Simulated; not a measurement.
# AlGa (singlet): one geometry, many settings at distance Al1–Ga2 = 4.255 Å

What do other methods and options give for AlGa (singlet) at this geometry, and how long do they take?

The runs use an electronic-structure code, Gaussian basis; the settings change from run to run.

34 further runs of the same task are left out: 5 for a known fault of the program, 1 for a mislabelled method, 21 that didn't finish, 7 set aside as unsound or not needed.

**1. The system**

The geometry derives from a PBE0/def2-TZVP stationary point (not a proven minimum). One bond is set to the value named and the two fragments are kept rigid. No spin-orbit coupling is included. The filled d shell of Ga may be among the frozen orbitals whatever the setting's name suggests; the logs give the count.

2 atoms, charge 0, spin multiplicity 1.

Atoms are counted from 1 here; the program's logs count them from 0.

No contacts short enough for the rule that draws bonds.

As a file:

```csv
atom,x (Å),y (Å),z (Å)
Al1,0.00000,0.00000,0.00000
Ga2,0.00000,0.00000,4.25500
```

**2. BCCD/cc-pVDZ**

The input, in.yaml:

```yaml
crystal:
  periodic: [false, false, false]
  atoms:
    - {symbol: Al, position_ang: [0.000000, 0.000000, 0.000000]}
    - {symbol: Ga, position_ang: [0.000000, 0.000000, 4.255000]}
basis:
  gaussian: {orbitals: cc-pVDZ}
magnetization: {spin_polarized: false}
hamiltonian: {xc: {name: PBE0}}
correlation: {method: bccd, electrons: outside_noble_gas}
scf: {lower_state_search: off}
```

On the command line:

```bash
$ dft run in.yaml --threads 1 --pin off --events-out ev --progress --plain --max-ram 2393MiB
```

The log of the run, cut to the lines that bear on the results:

```text
Functional definition: PBE0
  name "PBE0"
  cite "Adamo & Barone, J. Chem. Phys. 110, 6158 (1999) doi:10.1063/1.478522"
  cite "Perdew, Burke & Ernzerhof, Phys. Rev. Lett. 77, 3865 (1996) doi:10.1103/PhysRevLett.77.3865"
  parent pbe
[...]
506 factors; integrals over basis functions are off by at most 5.8e-4 eV
[...]
mean field -58960.98803859 eV, -2166.7763452250 hartree, gradient 4.5e-6 eV, S^2 0.000000; 0 other end points of the search recorded, 0 dependent functions left out
19 core orbitals not correlated: weight in the atoms' cores, before any rotation towards them, 1.000 or more for the frozen orbitals, at most 0.000 for the correlated occupied ones
reference -58913.35833070 eV, -2165.0259857446 hartree; 3, 3 occupied and 23, 23 virtual orbitals, 506 factors
second order -2.43460869 eV of doubles, -0.10452027 eV of singles
cycle   1  -3.04951373 eV  change   -6.0e-1 eV  update   1.1e-1
[...]
cycle  15  -3.50704905 eV  change    1.3e-7 eV  update   9.5e-7
WARN: these amplitudes may be one of several solutions (largest doubles amplitude 0.34, level shift 0.45 eV)
Total energy: -58916.86537975 eV, -2165.1548674201 hartree
Checks for a lower state left out: stability, starts, cluster_reference, orbital_swaps, neighbouring_geometries, increment
```

Run time: 0.69 s. Hardware: 1 thread of Arm Neoverse V2, shared host.

From the report: correlation -3.5070 eV; largest double amplitude 0.34. The report flags that the cluster equations may have other roots.

**3. MRCISD+Q(2,5)/6-31G**

The input, in.yaml:

```yaml
crystal:
  periodic: [false, false, false]
  atoms:
    - {symbol: Al, position_ang: [0.000000, 0.000000, 0.000000]}
    - {symbol: Ga, position_ang: [0.000000, 0.000000, 4.255000]}
basis:
  gaussian: {orbitals: 6-31G}
correlation: {method: fic_mrcisd_q, electrons: outside_noble_gas, active_space: {window: {electrons: 2, orbitals: 5}}}
accuracy: high
```

Same command.

The log of the run, cut to the lines that bear on the results:

```text
Functional definition: HF
  name "HF"
  cite "Fock, Z. Phys. 61, 126 (1930) doi:10.1007/BF01340294"
  parent pbe
[...]
657 factors; integrals over basis functions are off by at most 6.7e-9 eV
[...]
mean field -58905.23373004 eV, -2164.7274121774 hartree, gradient 1.5e-8 eV, S^2 0.000000; 11 other end points of the search recorded, 0 dependent functions left out; unrestricted orbitals would lower it
[...]
contracted CI cycle  13: correlation -1.58477453 eV, -0.0582393897 hartree, residual 4.90e-5 eV
contracted CI cycle  14: correlation -1.58477453 eV, -0.0582393897 hartree, residual 1.98e-5 eV
contracted CI cycle  15: correlation -1.58477453 eV, -0.0582393897 hartree, residual 8.56e-6 eV
contracted CI cycle  16: correlation -1.58477453 eV, -0.0582393897 hartree, residual 3.53e-6 eV
state -58906.11642495 eV, -2164.7598506172 hartree; corrected -58907.84267641 eV, -2164.8232891882 hartree
Total energy: -58907.84267641 eV, -2164.8232891882 hartree
```

It took 7 s on 1 thread of Arm Neoverse V2, shared host.

From the report: 9 determinants; active occupations 1.62, 0.29, 0.07, 0.02, 0.01.

**4. MP2 on RHF/def2-TZVP**

The input, in.yaml:

```yaml
crystal:
  periodic: [false, false, false]
  atoms:
    - {symbol: Al, position_ang: [0.000000, 0.000000, 0.000000]}
    - {symbol: Ga, position_ang: [0.000000, 0.000000, 4.255000]}
basis:
  gaussian: {orbitals: def2-TZVP}
magnetization: {spin_polarized: false}
correlation: {method: mp2, electrons: outside_noble_gas}
output: {forces: true}
```

Same command.

The log of the run, cut to the lines that bear on the results:

```text
Functional definition: HF
  name "HF"
  cite "Fock, Z. Phys. 61, 126 (1930) doi:10.1007/BF01340294"
  parent pbe
[...]
545 factors; integrals over basis functions are off by at most 1.1e-3 eV
[...]
mean field -58914.55821062 eV, -2165.0700805185 hartree, gradient 6.4e-6 eV, S^2 0.000000; 11 other end points of the search recorded, 0 dependent functions left out; unrestricted orbitals would lower it
[...]
reference -58914.55821062 eV, -2165.0700805185 hartree; 3, 3 occupied and 63, 63 virtual orbitals, 545 factors
second order -2.64608060 eV of doubles, -0.00000000 eV of singles
[...]
Total energy: -58917.20429123 eV, -2165.1673221871 hartree
Atom 0 at     0.000000     0.000000     0.000000 Å, force     0.000000     0.000000     0.800713 eV/Å
Atom 1 at     0.000000     0.000000     4.255000 Å, force     0.000000     0.000000    -0.800713 eV/Å
Dipole moment:     0.000000    -0.000000     0.095387 e Å
```

It took 4.1 s on 1 thread of Arm Neoverse V2, shared host.

**5. MP2 on UHF/cc-pVDZ**

The input, in.yaml:

```yaml
crystal:
  periodic: [false, false, false]
  atoms:
    - {symbol: Al, position_ang: [0.000000, 0.000000, 0.000000]}
    - {symbol: Ga, position_ang: [0.000000, 0.000000, 4.255000]}
basis:
  gaussian: {orbitals: cc-pVDZ}
magnetization: {spin_polarized: true, initial_magnetization: 0}
correlation: {method: mp2, electrons: outside_noble_gas}
```

The command is unchanged.

The log of the run, cut to the lines that bear on the results:

```text
Functional definition: HF
  name "HF"
  cite "Fock, Z. Phys. 61, 126 (1930) doi:10.1007/BF01340294"
  parent pbe
[...]
506 factors; integrals over basis functions are off by at most 5.8e-4 eV
[...]
mean field -58914.51890313 eV, -2165.0686359950 hartree, gradient 7.1e-9 eV, S^2 1.017349; 31 other end points of the search recorded, 0 dependent functions left out
19 core orbitals not correlated: weight in the atoms' cores, before any rotation towards them, 1.000 or more for the frozen orbitals, at most 0.000 for the correlated occupied ones
reference -58914.51890313 eV, -2165.0686359950 hartree; 3, 3 occupied and 23, 23 virtual orbitals, 506 factors
second order -1.67049040 eV of doubles, -0.00000000 eV of singles
Total energy: -58916.18939354 eV, -2165.1300253850 hartree
```

It took 8 s on 1 thread of Arm Neoverse V2, shared host.

From the report: ⟨S²⟩ of the determinant 1.017 (pure singlet: 0.00). The determinant is far from a pure spin state, so its energy mixes those of several spin states (harmless only where they are near-degenerate, as at dissociation).

**6. BCCD on RHF/cc-pVTZ-DK**

The input, in.yaml:

```yaml
crystal:
  periodic: [false, false, false]
  atoms:
    - {symbol: Al, position_ang: [0.000000, 0.000000, 0.000000]}
    - {symbol: Ga, position_ang: [0.000000, 0.000000, 4.255000]}
basis:
  gaussian: {orbitals: cc-pVTZ-DK}
magnetization: {spin_polarized: false}
correlation: {method: bccd, electrons: outside_noble_gas}
accuracy: high
```

The command is unchanged.

The log of the run, cut to the lines that bear on the results:

```text
Functional definition: HF
  name "HF"
  cite "Fock, Z. Phys. 61, 126 (1930) doi:10.1007/BF01340294"
  parent pbe
[...]
980 factors; integrals over basis functions are off by at most 3.6e-9 eV
[...]
mean field -59442.50137534 eV, -2184.4716339693 hartree, gradient 2.4e-8 eV, S^2 0.000000; 9 other end points of the search recorded, 0 dependent functions left out; unrestricted orbitals would lower it
[...]
reference -59442.50137534 eV, -2184.4716339693 hartree; 3, 3 occupied and 55, 55 virtual orbitals, 980 factors
second order -2.64868225 eV of doubles, -0.00000000 eV of singles
cycle   1  -3.58730768 eV  change    1.7e-3 eV  update   6.7e-3
[...]
cycle  28  -3.58572586 eV  change  -2.8e-11 eV  update  3.5e-10
Total energy: -59446.08710121 eV, -2184.6034069643 hartree
Relativity: scalar
```

It took 12 s on 1 thread of Arm Neoverse V2, shared host.

From the report: correlation -3.5857 eV; largest double amplitude 0.31.

(Continued in part 2 of 3.)
